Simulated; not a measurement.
# CaB: a trial structure relaxed

Where does this trial cell of CaB go when cell and atoms are let free?

Method: DFT PBE, scalar-relativistic, plane waves, PAW.

### 1 The system as given

The structure is triclinic, space group P1 (No. 1). Conventional cell: a = 3.563 Å, b = 3.742 Å, c = 5.202 Å, α = 93.72°, β = 90.05°, γ = 90.83°. Ca (site symmetry 1) is surrounded by 4 Ca at 2.56 to 2.60 Å and 2 B at 2.59 to 2.61 Å. Around B (site symmetry 1) lie 4 B at 2.45 to 2.68 Å and 2 Ca at 2.59 to 2.61 Å.

Structure file:

```cif
data_structure
_symmetry_space_group_name_H-M 'P1'
_symmetry_Int_Tables_number 1
_cell_length_a 3.5631
_cell_length_b 3.7415
_cell_length_c 5.2023
_cell_angle_alpha 93.722
_cell_angle_beta 90.045
_cell_angle_gamma 90.832
_cell_volume 69.20
loop_
_atom_site_label
_atom_site_type_symbol
_atom_site_symmetry_multiplicity
_atom_site_Wyckoff_symbol
_atom_site_fract_x
_atom_site_fract_y
_atom_site_fract_z
_atom_site_occupancy
Ca1 Ca 1 a 0.50057 0.50005 0.49924 1
Ca2 Ca 1 a 0.00016 0.00000 0.49916 1
B1 B 1 a 0.48788 0.48878 0.00074 1
B2 B 1 a 0.01123 0.01178 0.00114 1
```

A structure generator made this guess: 5-, 6-connected net, elements by coordination (P1, No. 1). Lengths come from tabulated atomic sizes and are only a guess.

### 2 Probe: one point on a coarse mesh

File input.yaml:

```yaml
crystal:
  lattice:
    - [3.56309465, 0.0, 0.0]
    - [-0.05433911, 3.74114966, 0.0]
    - [-0.00409797, -0.33776797, 5.19130713]
  atoms:
    - { symbol: Ca, position: [0.50056797, 0.50004798, 0.49924499] }
    - { symbol: Ca, position: [0.000159, 0.99999797, 0.49915501] }
    - { symbol: B, position: [0.487883, 0.48878101, 0.000742] }
    - { symbol: B, position: [0.011228, 0.011783, 0.001144] }
basis:
  ecutwfc: 420
kpoints:
  mp_grid: { grid: [6, 6, 4] }
hamiltonian:
  xc: pbe
scf:
  occupations: { method: gaussian, width: 0.1 }
  lower_state_search: "off"
output:
  forces: true
  stress: true
  eigenvalues: true
```

Run with:

```console
> dft run input.yaml --threads 1 --pin off --max-ram 2560MiB --backend cpu --events-out ev --progress --plain --runs-dir out
```

Standard output, shortened:

```text
[...]
SCF converged after 6 iterations
Free energy (F): -3936.288338 eV
[...]
E sigma→0 (E₀):  -3936.279317 eV
Entropy (-TS):   -0.018041 eV (-4.510 meV/atom)
Fermi energy:    8.108990 eV
[...]
--- Forces (eV/Å), atoms counted from 1 ---
  atom   1  Ca     0.03551791     0.00322005     0.08454463
  atom   2  Ca    -0.02441421    -0.01484863     0.01618241
  atom   3  B     -0.46285754    -0.38548367    -0.05631034
  atom   4  B      0.45174768     0.39710803    -0.04436972
[...]
--- Stress (GPa, compression-positive) ---
        9.529758      -0.164974      -0.050135
       -0.164974       8.626772      -2.747040
       -0.050135      -2.747040      -2.190834
  P = ⅓ Tr σ = 5.3219 GPa (53.219 kbar)
--- Band table (eV; the first three rows and the last of 76) ---
  k-point 0: bands = ["-33.3724", "-32.4291", "-15.2969", "-15.0297", "-14.1231", "-13.3752", "-13.1643", "-13.0476", "-0.3292", "5.9299", "6.4141", "6.8060", "6.9244", "7.8322", "8.4575", "8.5044", "9.9388"]
[...]
```

Run time: 7.2 s. Hardware: 1 thread of Arm Neoverse V1, shared host; peak memory 0.36 GiB.

The probe gives pressure 5.3 GPa, largest force 0.60 eV/Å, gap on this mesh none (metal). A cheap, loose relaxation comes first.

(Part 1 of 4 ends here.)
